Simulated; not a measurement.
This script for a band structure of TlCuO2, space group P6_3/mmc with the program, Python API holds a mistake.

`tlcuo2.py`
```python
"""Band structure of TlCuO2."""

import warnings

import dft
import numpy as np

KGRID = (6, 6, 2)
SCF_TOL = 1e-07
FUNCTIONAL = "pbesol"
OCCUPATIONS = "Fixed"
EXTRA_BANDS = 8


def main() -> None:
    warnings.simplefilter("ignore", dft.DeckWarning)

    cell = (
        dft.Lattice.of((3.53702627, 0.0, 0.0), (-1.76851314, 3.06315461, 0.0), (0.0, 0.0, 11.77167))
        .atom("Tl", (0.0, 0.0, 0.5))
        .atom("Tl", (0.0, 0.0, 0.0))
        .atom("Cu", (1 / 3, 2 / 3, 0.25))
        .atom("Cu", (2 / 3, 1 / 3, 0.75))
        .atom("O", (1 / 3, 2 / 3, 0.404332))
        .atom("O", (2 / 3, 1 / 3, 0.904332))
        .atom("O", (1 / 3, 2 / 3, 0.095668))
        .atom("O", (2 / 3, 1 / 3, 0.595668))
    )

    # high-symmetry points in fractions of the reciprocal vectors
    path = [
        ("G", (0.0, 0.0, 0.0)),
        ("M", (0.5, 0.0, 0.0)),
        ("K", (0.33333, 0.33333, 0.0)),
        ("G", (0.0, 0.0, 0.0)),
        ("A", (0.0, 0.0, 0.5)),
        ("L", (0.5, 0.0, 0.5)),
        ("H", (0.33333, 0.33333, 0.5)),
    ]
    setup = cell.calculation()
    setup = setup.kpoints(*KGRID)
    setup = setup.scf(tolerance=SCF_TOL).functional(FUNCTIONAL)
    setup = setup.occupations(OCCUPATIONS)
    setup = setup.band_structure([point for _, point in path], intervals=4)
    setup = setup.scf(extra_bands=EXTRA_BANDS)
    result = setup.run(threads=1)
    r = result.report

    n_atoms = len(r["lattice"]["sites"])
    print("F =", round(r["free_energy_ev"], 4), "eV for", n_atoms, "atoms")
    print("E(sigma -> 0) =", round(r["energy_sigma0_ev"], 4), "eV, TS =", round(r["entropy_ts_ev"], 5), "eV")
    print("closed by", r["closed_by"], "after", r["n_iterations"], "iterations")

    bands = result.band_structure()
    fermi = bands.fermi_energy_ev
    print(f"zero of the bands: {fermi:.3f} eV, the Fermi level found on the SCF mesh")
    for spin, channel in enumerate(bands.channels):
        print("channel", spin, "- computed levels within 6 eV of the Fermi level")
        for i, (label, _) in enumerate(path):
            levels = channel.eigenvalues_ev[i * 4] - fermi
            print(f"  {label:3s}", " ".join(f"{e:7.3f}" for e in levels if abs(e) < 6))


if __name__ == "__main__":
    main()
```

Running `python tlcuo2.py` prints:
```text
RunWarning: iter 1: σ=0 fill of 44 bands saw a band overlap (occupied 7.8292 eV > unoccupied 7.6147 eV) — on an unconverged iterate often a transient of an unconverged empty band; one that stands at the close is told there (band_overlap_at_count); if the run fails to converge, the spectrum is likely genuinely metallic at σ=0 — use a smearing of finite width or the tetrahedron method (which not every kind of run takes: see the entry of scf.occupations.method in the input reference), with at [...]
RunWarning: a fill by count may have filled part of one level: at k-index 0 the highest filled band, 7.635931 eV, and the lowest empty band, 7.635931 eV, stand 3.553e-15 eV apart, within the solve's uncertainty, 3.162e-4 eV. If they are one level, whatever splits it, however little, can move the result. A smearing (`scf.occupations.method` with a `width`) well over the split that the run's distortions make, where the deck can take one, can fill the level evenly. On an open shell (a free atom, a [...]
RunWarning: the bands overlap at the fill by count (44 filled at each k-point of a channel): the highest filled level, 7.692961 eV at k-index 6, stands 0.1927 eV over the lowest empty one, 7.500280 eV at k-index 1, so that a fill of the lowest levels lies lower and no gap is reported. A metal, or a carrier in a host's bands, wants a smearing of finite width or the tetrahedron method (`scf.occupations.method`). A defect's level that its images broaden is meant whole, and this fill is then the right one; a shifted mesh or single k-points narrow the overlap
F = -38006.5687 eV for 8 atoms
E(sigma -> 0) = -38006.5687 eV, TS = 0.0 eV
closed by deck_thresholds after 9 iterations
zero of the bands: 7.693 eV, the Fermi level found on the SCF mesh
channel 0 - computed levels within 6 eV of the Fermi level
  G    -5.690  -4.732  -3.255  -3.255  -3.025  -2.651  -2.651  -2.626  -2.626  -2.241  -2.237  -1.734  -1.734  -1.121  -1.121  -1.117  -1.117  -0.934  -0.365  -0.365  -0.057  -0.057  -0.009   3.500   3.838   5.017
  M    -5.690  -4.992  -4.070  -3.959  -3.923  -3.614  -3.578  -2.676  -2.512  -1.754  -1.405  -1.396  -1.199  -0.863  -0.862  -0.641  -0.603  -0.217  -0.096   0.000   1.776   2.502   3.488   3.913   4.384   5.581
  K    -5.178  -5.178  -4.402  -4.402  -4.028  -3.690  -2.968  -2.968  -2.706  -2.706  -1.246  -1.070  -1.053  -1.048  -1.048  -0.490  -0.424  -0.424  -0.075  -0.075   2.490   2.858   4.731   5.009   5.149   5.149
  G    -5.690  -4.732  -3.255  -3.255  -3.025  -2.651  -2.651  -2.626  -2.626  -2.241  -2.237  -1.734  -1.734  -1.121  -1.121  -1.117  -1.117  -0.934  -0.365  -0.365  -0.057  -0.057  -0.009   3.500   3.838   5.017
  A    -3.858  -3.858  -3.088  -3.088  -3.088  -3.088  -2.171  -2.171  -2.062  -2.062  -2.062  -2.062  -1.119  -1.119  -1.119  -1.119  -0.455  -0.455  -0.193  -0.193  -0.193  -0.193   3.698   3.698   5.445   5.445
  L    -5.330  -5.330  -4.173  -4.173  -3.808  -3.808  -2.857  -2.857  -2.233  -2.233  -1.401  -1.401  -0.990  -0.990  -0.863  -0.863  -0.264  -0.264  -0.132  -0.132   2.166   2.166   3.731   3.731   4.772   4.772
  H    -5.209  -5.209  -4.273  -4.273  -3.872  -3.872  -3.353  -3.353  -2.351  -2.351  -1.081  -1.081  -1.042  -1.042  -0.854  -0.854  -0.575  -0.575  -0.006  -0.006   2.693   2.693   4.851   4.851   5.163   5.163
```
(Warnings from the package without file and line, shortened.)

No error stopped it. What is wrong with the input all the same?

The fault: fixed occupations, though the bands overlap at this level of theory. Mended:

```diff
--- before
+++ after
@@ -10,3 +10,4 @@
 FUNCTIONAL = "pbesol"
-OCCUPATIONS = "Fixed"
+OCCUPATIONS = "fermi_dirac"
+WIDTH_EV = 0.1
 EXTRA_BANDS = 8
@@ -42,3 +43,3 @@
     setup = setup.scf(tolerance=SCF_TOL).functional(FUNCTIONAL)
-    setup = setup.occupations(OCCUPATIONS)
+    setup = setup.occupations(OCCUPATIONS, width=WIDTH_EV)
     setup = setup.band_structure([point for _, point in path], intervals=4)
```

After the fix:

Output of `python tlcuo2.py`:
```text
F = -38006.6372 eV for 8 atoms
E(sigma -> 0) = -38006.5922 eV, TS = 0.08995 eV
closed by deck_thresholds after 8 iterations
zero of the bands: 7.771 eV, the Fermi level found on the SCF mesh
channel 0 - computed levels within 6 eV of the Fermi level
  G    -5.741  -4.815  -3.340  -3.340  -3.085  -2.731  -2.731  -2.701  -2.701  -2.401  -2.370  -1.782  -1.782  -1.304  -1.304  -1.301  -1.301  -1.038  -0.516  -0.516  -0.186  -0.186  -0.056   3.384   3.776   4.912   5.931
  M    -5.764  -5.054  -4.135  -4.029  -4.005  -3.684  -3.626  -2.783  -2.578  -1.804  -1.582  -1.573  -1.357  -1.048  -1.048  -0.805  -0.765  -0.393  -0.266  -0.128   1.716   2.450   3.382   3.807   4.290   5.531
  K    -5.252  -5.252  -4.463  -4.463  -4.106  -3.747  -3.033  -3.033  -2.788  -2.788  -1.420  -1.252  -1.233  -1.229  -1.229  -0.651  -0.570  -0.570  -0.244  -0.244   2.447   2.810   4.622   4.888   5.028   5.028
  G    -5.741  -4.815  -3.340  -3.340  -3.085  -2.731  -2.731  -2.701  -2.701  -2.401  -2.370  -1.782  -1.782  -1.304  -1.304  -1.301  -1.301  -1.038  -0.516  -0.516  -0.186  -0.186  -0.056   3.384   3.776   4.912   5.931
  A    -3.926  -3.926  -3.172  -3.172  -3.172  -3.172  -2.325  -2.325  -2.126  -2.126  -2.126  -2.126  -1.303  -1.303  -1.303  -1.303  -0.522  -0.522  -0.329  -0.329  -0.329  -0.329   3.603   3.603   5.363   5.363
  L    -5.396  -5.396  -4.250  -4.250  -3.872  -3.872  -2.918  -2.918  -2.316  -2.316  -1.578  -1.578  -1.155  -1.155  -1.048  -1.048  -0.400  -0.400  -0.303  -0.303   2.107   2.107   3.625   3.625   4.691   4.691
  H    -5.283  -5.283  -4.326  -4.326  -3.941  -3.941  -3.442  -3.442  -2.409  -2.409  -1.262  -1.262  -1.222  -1.222  -1.018  -1.018  -0.737  -0.737  -0.169  -0.169   2.647   2.647   4.738   4.738   5.043   5.043
```

Caveats:
- Total energies depend on the potentials; only differences at equal settings carry meaning. A total without «per atom» is that of the cell as typed.
- Spin is left out of this run.
- The mesh is modest for a metal, so energies can be off by several to tens of meV an atom and pressures by half a GPa or more; differences at equal mesh fare better.
- Without a Hubbard U or exact exchange, semilocal functionals often make such 3d compounds metallic or too weakly gapped.
- This cell is a computed structure, which may not be the phase found in nature.
- Levels are Kohn-Sham eigenvalues on this mesh, without spin-orbit coupling.
- It ran for 9 s on 1 thread of Arm Neoverse V2, on a shared host, peak memory 0.46 GiB.

(Lines on the test bed's own set-up are left out of the output.)
